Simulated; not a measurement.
**InSb: an internal coordinate against the cell**

Aim: map the energy of InSb (Cmc2_1, No. 36; 4 atoms in the cell) over two coordinates, and find its wells, ridges and stiffness.

Computed with an electronic-structure code (DFT PBEsol, scalar-relativistic, plane waves, PAW, unless a step's input says otherwise).

17 further runs of the same task are left out: 17 set aside as unsound or not needed.

## Step 1: The starting structure

The structure is orthorhombic, space group Cmc2_1 (No. 36). Conventional cell: a = 4.625 Å, b = 8.005 Å, c = 7.616 Å, α = 90.00°, β = 90.00°, γ = 90.00°. In (site symmetry m) is surrounded by 4 Sb at 2.84 to 2.85 Å. Around Sb (site symmetry m) lie 4 In at 2.84 to 2.85 Å.

Structure file:

```cif
data_structure
_symmetry_space_group_name_H-M 'Cmc2_1'
_symmetry_Int_Tables_number 36
_cell_length_a 4.6251
_cell_length_b 8.0052
_cell_length_c 7.6163
_cell_angle_alpha 90.000
_cell_angle_beta 90.000
_cell_angle_gamma 90.000
_cell_volume 281.99
loop_
_atom_site_label
_atom_site_type_symbol
_atom_site_symmetry_multiplicity
_atom_site_Wyckoff_symbol
_atom_site_fract_x
_atom_site_fract_y
_atom_site_fract_z
_atom_site_occupancy
In1 In 4 a 0.50000 0.83188 0.51185 1
Sb1 Sb 4 a 0.50000 0.83450 0.13815 1
```

Source of the structure: the Materials Project (structure only).

## Step 2: Quick check of gap, pressure and forces

input.yaml reads:

```yaml
crystal:
  lattice:
    - [2.312547475, -4.002622895, 0.0]
    - [2.312547475, 4.002622895, 0.0]
    - [0.0, 0.0, 7.6162979]
  atoms:
    - { symbol: In, position: [0.33188154, 0.66811846, 0.48814893] }
    - { symbol: In, position: [0.66811846, 0.33188154, 0.98814893] }
    - { symbol: Sb, position: [0.33449833, 0.66550167, 0.86185107] }
    - { symbol: Sb, position: [0.66550167, 0.33449833, 0.36185107] }
basis:
  ecutwfc: 420
kpoints:
  mp_grid: { grid: [4, 4, 4] }
hamiltonian:
  xc: pbesol
  pseudopotentials: { kind: paw, paw: { folder: soft_1 } }
scf:
  occupations: { method: gaussian, width: 0.1 }
output:
  forces: true
  stress: true
  eigenvalues: true
```

Command:

```bash
> dft run input.yaml --threads 4 --pin off --max-ram 8192MiB --backend cpu --events-out ev --progress --plain --runs-dir out
```

Standard output, cut to the lines that bear on the results:

```text
[...]
SCF converged after 9 iterations
Free energy (F): -23867.387906 eV
[...]
E sigma→0 (E₀):  -23867.386920 eV
Entropy (-TS):   -0.001973 eV (-0.493 meV/atom)
Fermi energy:    6.998760 eV
[...]
--- Forces (eV/Å), atoms counted from 1 ---
  atom   1  In     0.00000000    -0.00835438     0.01758607
  atom   2  In    -0.00000000     0.00835438     0.01758607
  atom   3  Sb     0.00000000    -0.00171289    -0.01758631
  atom   4  Sb    -0.00000000     0.00171289    -0.01758631
[...]
--- Stress (GPa, compression-positive) ---
       -0.263630       0.000000       0.000000
        0.000000      -0.251930       0.000000
        0.000000       0.000000      -0.886582
  P = ⅓ Tr σ = -0.4674 GPa (-4.674 kbar)
--- Band table (eV; the first three rows and the last of 21) ---
[...]
```

Wall time 2.8 s (4 threads of Arm Neoverse V2, shared host); peak memory 0.42 GiB.

The probe gives pressure -0.5 GPa, largest force 0.02 eV/Å, gap on this mesh 0.02 eV. The gap decides the next run's mesh: 10×10×6 points.

## Step 3: Relaxing cell and atoms

Changes to input.yaml since step 2:

```diff
@@ -13,3 +13,3 @@
 kpoints:
-  mp_grid: { grid: [4, 4, 4] }
+  mp_grid: { grid: [10, 10, 6] }
 hamiltonian:
@@ -23 +23,10 @@
   eigenvalues: true
+  write_density: true
+  write_potential: true
+  elf: true
+  volumetric_format: npy
+relax:
+  adjacent_minimum: "off"
+  f_tol: 0.005
+  max_steps: 80
+  cell: { stress_tol: 0.05 }
```

Command:

```bash
> dft run input.yaml --threads 4 --pin off --max-ram 8192MiB --backend cpu --events-out ev --progress --plain --runs-dir out
```

Standard output:

```text
Warning: <dir> the record states the generating functional pbe (its physics header spells it `PBE`), which answers neither for hamiltonian.xc's functional nor for the pbesol family's — results may be inconsistent (PPs are generated against a specific XC)
Warning: <dir> the record states the generating functional pbe (its physics header spells it `PBE`), which answers neither for hamiltonian.xc's functional nor for the pbesol family's — results may be inconsistent (PPs are generated against a specific XC)
Warning: RAYON_NUM_THREADS=4 ignored (pool sized by the plan → 4); use --threads N
Engine: dft, aarch64-unknown-linux-gnu
Pseudopotentials: kind: paw
Pseudopotential: In, paw, valence charge 13, recommended cutoff 420 eV (normal), <dir>
Pseudopotential: Sb, paw, valence charge 15, recommended cutoff 420 eV (normal), <dir>
Functional definition: PBEsol
  exchange = pbesol_x
  correlation = pbesol_c
Crystal: 4 atoms, lattice volume = 140.997 Å³
Basis set: ecut = 420 eV, 2779 PW (Γ), exchange–correlation on 64×64×108 points (8 copies of the dense FFT grid, shifted against one another)
Bands: 34, of which v1, the nominal top of the filled ones, is band 28 counted from 1 (27 counted from 0)
Symmetry: 4 space group operations
Space group: Cmc21 (ITA 36), of the structure as read, at distance tolerance 5.2e-5 Å
k-points: 124 of 600 (time reversal used)
Non-local potential: In, projectors of the file, l = 0: 2, l = 1: 2, l = 2: 2, l = 3: 1
Non-local potential: Sb, projectors of the file, l = 0: 2, l = 1: 2, l = 2: 2, l = 3: 1
PAW form: soft (Blöchl's): semilocal exchange-correlation on the pseudo side does not see the compensation charge
PAW frozen core: In, regenerated for the run's functional, and the local potential with it (the file was generated under x = pbe(κ = 0.804, μ = 0.2195149727645171), c = pbe(β = 0.06672455060314922))
PAW frozen core: Sb, regenerated for the run's functional, and the local potential with it (the file was generated under x = pbe(κ = 0.804, μ = 0.2195149727645171), c = pbe(β = 0.06672455060314922))
PAW one-centre angular grid: In, 590 points (default); XC on 64 Gauss nodes
PAW one-centre angular grid: Sb, 590 points (default); XC on 64 Gauss nodes
Initial density: superposition of atomic densities (chi_scale 0.1, normalization cell, long waves kept (reshape's long-wave potential 0.00 eV rms))
Initial wavefunctions: pseudopotential atomic-orbital guess
Functional: x = pbesol(κ = 0.804, μ = 0.12345679012345678), c = pbesol(β = 0.046)
SCF iter   1: F=—  HF=-23867.633319 eV  |F-HF|=—  |Δ(HF+E_count)|=         —  Δρ=2.11e-2  dr2=5.54e-1  ethr=3.10e-3  ⟨swp⟩=6.4  Hψ=19396  notcnv=0
preconditioner: auto → Resta (q_TF=auto, 2.339 Å⁻¹)  ε∞=3.0  [insulator: Δε(μ)=0.226 eV  Ē_g=13.153 eV  σ=0.100 eV  W_gap=0.61  n_scr=34 (ndim 8)  ℏωp=18.8 eV  f_vac=0.037  D(μ)=0.07/eV (n_scr^D=0)  ε∞_Penn≈3.0]
SCF iter   2: F=—  HF=-23867.555452 eV  |F-HF|=—  |Δ(HF+E_count)|=   7.79e-2  Δρ=1.24e-2  dr2=2.02e-1  ethr=9.89e-4  ⟨swp⟩=2.0  Hψ=5737  notcnv=0  defer=164
SCF iter   3: F=—  HF=-23867.529706 eV  |F-HF|=—  |Δ(HF+E_count)|=   2.57e-2  Δρ=1.39e-3  dr2=4.51e-3  ethr=3.61e-4  ⟨swp⟩=2.9  Hψ=7773  notcnv=0  defer=164
SCF iter   4: F=—  HF=-23867.531349 eV  |F-HF|=—  |Δ(HF+E_count)|=   1.64e-3  Δρ=4.97e-4  dr2=7.08e-4  ethr=8.06e-6  ⟨swp⟩=3.0  Hψ=6400  notcnv=0  defer=164
SCF iter   5: F=—  HF=-23867.532150 eV  |F-HF|=—  |Δ(HF+E_count)|=   8.01e-4  Δρ=2.04e-4  dr2=8.06e-5  ethr=1.26e-6  ⟨swp⟩=2.0  Hψ=6274  notcnv=0  defer=164
SCF iter   6: F=—  HF=-23867.532197 eV  |F-HF|=—  |Δ(HF+E_count)|=   4.65e-5  Δρ=5.10e-5  dr2=3.98e-6  ethr=1.44e-7  ⟨swp⟩=2.0  Hψ=6291  notcnv=0  defer=164
SCF iter   7: F=—  HF=-23867.532210 eV  |F-HF|=—  |Δ(HF+E_count)|=   1.34e-5  Δρ=8.53e-6  dr2=1.60e-7  ethr=7.11e-9  ⟨swp⟩=2.1  Hψ=5160  notcnv=0  defer=164
SCF iter   8: F=-23867.532211 eV  HF=-23867.532211 eV  |F-HF|=1.40e-8  |Δ(HF+E_count)|=   5.51e-7  Δρ=2.09e-6  dr2=8.40e-9  ethr=1.79e-10  ⟨swp⟩=14.5  Hψ=32243  notcnv=0
SCF 1 converged in 8 iterations: F = -23867.532211 eV  dr2 = 8.40e-9
relax step   1: F+E_penalty+E_count = -23867.53221057 eV  Δ(F+E_penalty+E_count) = +0.000e0 eV  max|allowed force component| = 1.614e-2 eV/Å  Δτ_max = 0.0000 Å  P = -0.738 GPa  Ω = 140.997 Å³  (8 SCF iters, dr2 threshold 1.00e-7 eV, accepted)
Crystal: 4 atoms, lattice volume = 136.910 Å³
Basis set: ecut = 420 eV, 2703 PW (Γ), exchange–correlation on 64×64×108 points (8 copies of the dense FFT grid, shifted against one another)
Initial density: handed on by an earlier stage of this run
Initial wavefunctions: those handed on with the density
iter 1 solved again at ethr=1.89e-6 eV; its pass at ethr=3.10e-3 eV (dr2=1.06e-3 eV) is discarded
SCF iter   1: F=—  HF=-23867.536004 eV  |F-HF|=—  |Δ(HF+E_count)|=         —  Δρ=8.81e-4  dr2=9.53e-4  ethr=1.89e-6  ⟨swp⟩=2.1  Hψ=23773  notcnv=0
preconditioner: auto → Resta (q_TF=auto, 2.351 Å⁻¹)  ε∞=3.1  [insulator: Δε(μ)=0.228 eV  Ē_g=13.255 eV  σ=0.100 eV  W_gap=0.63  n_scr=34 (ndim 8)  ℏωp=19.0 eV  f_vac=0.084  D(μ)=0.07/eV (n_scr^D=0)  ε∞_Penn≈3.1]
SCF iter   2: F=—  HF=-23867.536036 eV  |F-HF|=—  |Δ(HF+E_count)|=   3.19e-5  Δρ=5.07e-4  dr2=3.67e-4  ethr=1.70e-6  ⟨swp⟩=1.0  Hψ=4216  notcnv=0
SCF iter   3: F=—  HF=-23867.536073 eV  |F-HF|=—  |Δ(HF+E_count)|=   3.70e-5  Δρ=6.88e-5  dr2=1.16e-5  ethr=6.56e-7  ⟨swp⟩=2.0  Hψ=5041  notcnv=0
SCF iter   4: F=—  HF=-23867.536085 eV  |F-HF|=—  |Δ(HF+E_count)|=   1.16e-5  Δρ=2.82e-5  dr2=1.90e-6  ethr=2.06e-8  ⟨swp⟩=2.0  Hψ=6449  notcnv=0
SCF iter   5: F=-23867.536088 eV  HF=-23867.536088 eV  |F-HF|=1.27e-7  |Δ(HF+E_count)|=   2.70e-6  Δρ=9.04e-6  dr2=1.59e-7  ethr=7.14e-10  ⟨swp⟩=12.0  Hψ=33286  notcnv=0
SCF 2 converged in 5 iterations: F = -23867.536088 eV  dr2 = 1.59e-7
relax step   2: F+E_penalty+E_count = -23867.53608768 eV  Δ(F+E_penalty+E_count) = -3.877e-3 eV  max|allowed force component| = 2.266e-2 eV/Å  Δτ_max = 0.0105 Å  P = +0.503 GPa  Ω = 136.910 Å³  energy of the carried Pulay correction = +3.535e-4 eV  (5 SCF iters, dr2 threshold 4.00e-7 eV, accepted)
Crystal: 4 atoms, lattice volume = 138.528 Å³
Basis set: ecut = 420 eV, 2743 PW (Γ), exchange–correlation on 64×64×108 points (8 copies of the dense FFT grid, shifted against one another)
iter 1 solved again at ethr=3.53e-7 eV; its pass at ethr=3.10e-3 eV (dr2=1.98e-4 eV) is discarded
SCF iter   1: F=—  HF=-23867.538463 eV  |F-HF|=—  |Δ(HF+E_count)|=         —  Δρ=3.26e-4  dr2=1.43e-4  ethr=3.53e-7  ⟨swp⟩=3.0  Hψ=22969  notcnv=0
preconditioner: auto → Resta (q_TF=auto, 2.346 Å⁻¹)  ε∞=3.1  [insulator: Δε(μ)=0.225 eV  Ē_g=13.215 eV  σ=0.100 eV  W_gap=0.64  n_scr=34 (ndim 8)  ℏωp=18.9 eV  f_vac=0.095  D(μ)=0.07/eV (n_scr^D=0)  ε∞_Penn≈3.1]
SCF iter   2: F=—  HF=-23867.538464 eV  |F-HF|=—  |Δ(HF+E_count)|=   8.46e-7  Δρ=1.92e-4  dr2=5.71e-5  ethr=2.55e-7  ⟨swp⟩=1.0  Hψ=4216  notcnv=0
SCF iter   3: F=—  HF=-23867.538471 eV  |F-HF|=—  |Δ(HF+E_count)|=   7.41e-6  Δρ=2.48e-5  dr2=1.48e-6  ethr=1.02e-7  ⟨swp⟩=2.0  Hψ=5194  notcnv=0
SCF iter   4: F=-23867.538473 eV  HF=-23867.538473 eV  |F-HF|=2.63e-7  |Δ(HF+E_count)|=   1.84e-6  Δρ=9.28e-6  dr2=2.17e-7  ethr=7.14e-10  ⟨swp⟩=11.3  Hψ=33608  notcnv=0
SCF 3 converged in 4 iterations: F = -23867.538473 eV  dr2 = 2.17e-7
relax step   3: F+E_penalty+E_count = -23867.53847340 eV  Δ(F+E_penalty+E_count) = -2.386e-3 eV  max|allowed force component| = 2.066e-3 eV/Å  Δτ_max = 0.0028 Å  P = -0.016 GPa  Ω = 138.528 Å³  energy of the carried Pulay correction = +2.115e-4 eV  (4 SCF iters, dr2 threshold 4.00e-7 eV, accepted)
Initial wavefunctions: pseudopotential atomic-orbital guess (no wavefunctions were taken with the density)
iter 1 solved again at ethr=2.29e-7 eV; its pass at ethr=3.10e-3 eV (dr2=1.28e-4 eV) is discarded
SCF iter   1: F=—  HF=-23867.538265 eV  |F-HF|=—  |Δ(HF+E_count)|=         —  Δρ=1.66e-5  dr2=2.51e-7  ethr=2.29e-7  ⟨swp⟩=3.1  Hψ=29729  notcnv=0
preconditioner: auto → Resta (q_TF=auto, 2.346 Å⁻¹)  ε∞=3.1  [insulator: Δε(μ)=0.226 eV  Ē_g=13.214 eV  σ=0.100 eV  W_gap=0.64  n_scr=34 (ndim 8)  ℏωp=18.9 eV  f_vac=0.093  D(μ)=0.07/eV (n_scr^D=0)  ε∞_Penn≈3.1]
SCF iter   2: F=—  HF=-23867.538259 eV  |F-HF|=—  |Δ(HF+E_count)|=   6.48e-6  Δρ=9.76e-6  dr2=1.24e-7  ethr=4.48e-10  ⟨swp⟩=2.3  Hψ=7751  notcnv=0
SCF iter   3: F=—  HF=-23867.538259 eV  |F-HF|=—  |Δ(HF+E_count)|=   1.85e-7  Δρ=2.60e-6  dr2=1.00e-8  ethr=2.22e-10  ⟨swp⟩=3.0  Hψ=7696  notcnv=0
SCF iter   4: F=—  HF=-23867.538259 eV  |F-HF|=—  |Δ(HF+E_count)|=   6.07e-9  Δρ=8.53e-7  dr2=1.85e-9  ethr=1.79e-11  ⟨swp⟩=2.0  Hψ=7689  notcnv=0
SCF iter   5: F=—  HF=-23867.538259 eV  |F-HF|=—  |Δ(HF+E_count)|=   2.95e-9  Δρ=2.36e-7  dr2=1.34e-10  ethr=3.31e-12  ⟨swp⟩=3.0  Hψ=7691  notcnv=0
SCF iter   6: F=-23867.538259 eV  HF=-23867.538259 eV  |F-HF|=0.00e0  |Δ(HF+E_count)|=  2.76e-10  Δρ=4.72e-8  dr2=3.55e-12  ethr=1.00e-12  ⟨swp⟩=7.0  Hψ=18862  notcnv=0
SCF 4 converged in 6 iterations: F = -23867.538259 eV  dr2 = 3.55e-12
relax step   4: F+E_penalty+E_count = -23867.53825881 eV  Δ(F+E_penalty+E_count) = +2.146e-4 eV  max|allowed force component| = 2.059e-3 eV/Å  Δτ_max = 0.0000 Å  P = -0.016 GPa  Ω = 138.528 Å³  stress off target by 2.28e-2 GPa  SCF on the basis re-selected at this cell (its energy is not comparable with the rows above)  (6 SCF iters)
basis re-selected at this cell: Δ(F+E_penalty+E_count) = +2.146e-4 eV, ΔP = -0.000 GPa vs the last step (what re-selecting the basis moved, of the pressure what is left beyond the Pulay correction that the steps carried, after the strain that the cell walked since its last selection, with what the two solves' SCF thresholds leave and, on support functions, any second-order correction that the steps lacked; it is no measure of the basis error at this ecutwfc). This SCF's stress stands 2.28e-2 GPa from its target on what of the cell is left free (relax.cell.stress_tol is 5.00e-2 GPa) and its largest allowed force component is 2.06e-3 eV/Å (relax.f_tol is 5.00e-3 eV/Å): within both
SCF converged after 6 iterations
Free energy (F): -23867.538259 eV
Harris-Foulkes:  -23867.538259 eV  (|F-HF|=0.00e0)
Internal energy: -23867.537923 eV  (E = F + TS)
E sigma→0 (E₀):  -23867.538091 eV
Entropy (-TS):   -0.000336 eV (-0.084 meV/atom)
Fermi energy:    7.220287 eV
--- Per-component energies (eV) ---
  E_band       = -531.386584
  E_kinetic    = 765.121871
  E_local      = -6311.663782  (includes V_loc(G=0)·N_el)
  E_nonlocal   = 1441.799411
  E_hartree    = 2604.555656
  E_xc         = -478.197065
  E_vxc        = -358.990612  (∫ρ·V_xc dr)
  E_paw        = -17215.715118  (= ΣΔE_a)
  E_vpaw       = -1276.765345  (= ΣTr[D̂ρ^β])
  E_aug_tail   = 0.000527  (compensation charges beyond the density's cutoff)
  E_ewald      = -4674.574941
  E_core_change = 1.135517  (= ΣΔE_core)
  E_smearing   = -0.000336  (= −TS)
  E_closure    = 0.000000  (closes the sum)
  Σ components = -23867.538259   (vs F -23867.538259, Δ=0.00e0)
--- Forces (eV/Å), atoms counted from 1 ---
  atom   1  In     0.00000000    -0.00180541    -0.00205867
  atom   2  In    -0.00000000     0.00180541    -0.00205867
  atom   3  Sb     0.00000000    -0.00095672     0.00205868
  atom   4  Sb    -0.00000000     0.00095672     0.00205868
  max |Σ_I F_I| component: 1.61e-8 eV/Å
--- Stress (GPa, compression-positive) ---
       -0.006823       0.000000       0.000000
        0.000000      -0.022826       0.000000
        0.000000       0.000000      -0.017441
  P = ⅓ Tr σ = -0.0157 GPa (-0.157 kbar)
--- Band table (eV; the first three rows and the last of 124) ---
  k-point 0: bands = ["-21.3594", "-21.3594", "-21.3571", "-21.3570", "-21.3570", "-21.3569", "-21.3423", "-21.3423", "-21.3411", "-21.3411", "-7.4231", "-7.3776", "-7.3761", "-7.3760", "-7.3627", "-7.3626", "-7.3016", "-7.3015", "-7.2934", "-7.2933", "-3.5131", "-2.1950", "1.5632", "6.1337", "6.1351", "6.8102", "7.0726", "7.1939", "7.1940", "7.4195", "9.9632", "9.9677", "10.2540", "11.5162"]
  k-point 1: bands = ["-21.3594", "-21.3594", "-21.3571", "-21.3570", "-21.3570", "-21.3569", "-21.3422", "-21.3422", "-21.3412", "-21.3411", "-7.4201", "-7.3806", "-7.3753", "-7.3752", "-7.3637", "-7.3637", "-7.3009", "-7.3009", "-7.2938", "-7.2938", "-3.4517", "-2.3331", "1.8292", "5.7658", "6.1888", "6.1902", "7.0975", "7.0977", "7.4878", "7.9152", "10.0601", "10.0641", "10.2112", "11.3748"]
  k-point 2: bands = ["-21.3594", "-21.3594", "-21.3571", "-21.3570", "-21.3570", "-21.3569", "-21.3420", "-21.3420", "-21.3414", "-21.3414", "-7.4117", "-7.3890", "-7.3731", "-7.3731", "-7.3664", "-7.3664", "-7.2992", "-7.2992", "-7.2951", "-7.2950", "-3.2721", "-2.6488", "2.5241", "4.5897", "6.3473", "6.3485", "6.8619", "6.8625", "7.6861", "8.2187", "10.3138", "10.3169", "10.6585", "11.0426"]
  k-point 123: bands = ["-21.3591", "-21.3591", "-21.3569", "-21.3569", "-21.3561", "-21.3561", "-21.3419", "-21.3419", "-21.3407", "-21.3407", "-7.4400", "-7.4400", "-7.3501", "-7.3501", "-7.3480", "-7.3480", "-7.3048", "-7.3048", "-7.2935", "-7.2935", "-1.9190", "-1.9190", "1.4693", "1.4693", "5.3414", "5.3414", "5.4516", "5.4516", "8.0860", "8.0860", "9.6036", "9.6036", "12.6829", "12.6829"]
--- Relaxed structure (3 steps of the walk, 3 accepted, 1 SCFs on fresh bases) ---
  F+E_penalty+E_count = -23867.53825881 eV   max|allowed force component| = 2.059e-3 eV/Å   (the final SCF, on the basis selected at the relaxed cell)
  cell:  # Å, volume = 138.5280 Å³
    - [2.298447310330498, -3.9822666502170407, 1.6080875491618429e-18]
    - [2.298447310330498, 3.9822666502170407, 1.6080875491618282e-18]
    - [5.296182654022025e-18, -1.398562387711551e-32, 7.56732877666892]
  atoms:
    - { symbol: In, position: [0.333136528928652, 0.666863471071348, 0.48797352514984926] }
    - { symbol: In, position: [0.666863471071348, 0.333136528928652, 0.9879735251498493] }
    - { symbol: Sb, position: [0.3335312859272799, 0.6664687140727203, 0.8620264748501508] }
    - { symbol: Sb, position: [0.6664687140727203, 0.3335312859272799, 0.3620264748501507] }
```

It took 60 s on 4 threads of Arm Neoverse V2, shared host; peak memory 0.74 GiB.

The steps of the relaxation:

| step | energy from step 1 (eV/cell) | largest force component (eV/Å) | pressure (GPa) | volume (Å³) |
| --- | --- | --- | --- | --- |
| 1 | 0.0000 | 0.0161 | -0.74 | 141.00 |
| 2 | -0.0039 | 0.0227 | 0.50 | 136.91 |
| 3 | -0.0063 | 0.0021 | -0.02 | 138.53 |
| 4 | -0.0060 | 0.0021 | -0.02 | 138.53 |

Step 1 is the start. Step 4 repeats the geometry before it on a plane-wave basis chosen anew for that cell, so its energy need not be comparable with the rows above.

Lengths and angles in the start's conventional setting:

|  | before | after | change |
| --- | --- | --- | --- |
| a (Å) | 4.625 | 4.597 | -0.6 % |
| b (Å) | 8.005 | 7.965 | -0.5 % |
| c (Å) | 7.616 | 7.567 | -0.6 % |
| volume (Å³/atom) | 35.25 | 34.63 | -1.8 % |
| shortest distance (Å) | 2.837 | 2.820 | -0.6 % |
| space group (0.01 Å) | Cmc2_1 | P6_3mc | changed |

The run keeps the 4 symmetry operations of the start, so it could not have lowered the symmetry.

Density in a lattice plane of the grid's cell (edges 4.60 and 7.57 Å, at 0.333 of the third edge), which holds In and Sb.

Ten even steps from ' ' (0.02 e/Å³) to '@' (13.42 e/Å³):
```
                --++++::    
                ......      
                            
                            
                            
                            
                            
                            
                            
                            
                  ....      
                --##**::    
              ..++@@%%--    
                ::==--..    
                            
                            
                            
                            
                ::----..    
              ..==##**--    
```
Columns run along the first of these edges and rows up along the second, over one cell in 14 and 20 even steps from the bottom left corner. Atoms in the plane (fractional): In at (0.67, 0.99), Sb at (0.67, 0.36).

ELF in the same plane.

Values, 12 rows by 8 columns:
```
0.55 0.54 0.56 0.45 0.24 0.12 0.17 0.24
0.53 0.51 0.52 0.48 0.29 0.24 0.24 0.34
0.33 0.45 0.42 0.27 0.13 0.10 0.11 0.16
0.14 0.25 0.23 0.10 0.04 0.03 0.03 0.05
0.20 0.23 0.22 0.20 0.26 0.32 0.31 0.23
0.38 0.25 0.26 0.48 0.56 0.44 0.46 0.59
0.55 0.27 0.32 0.61 0.37 0.09 0.15 0.47
0.53 0.20 0.29 0.56 0.32 0.05 0.09 0.42
0.33 0.07 0.11 0.45 0.50 0.38 0.41 0.53
0.14 0.02 0.04 0.24 0.49 0.52 0.53 0.43
0.20 0.11 0.13 0.24 0.24 0.21 0.23 0.24
0.38 0.42 0.43 0.31 0.22 0.01 0.03 0.25
```
Columns run along the first of these edges and rows up along the second, over one cell in 8 and 12 even steps from the bottom left corner. Atoms in the plane (fractional): In at (0.67, 0.99), Sb at (0.67, 0.36).

Both are smooth fields of the valence electrons: close to the nuclei they are not physical.

Outside the cores ELF peaks at 0.66 on the Sb–In line, 1.3 Å from Sb.

[end of part 1 of 3]
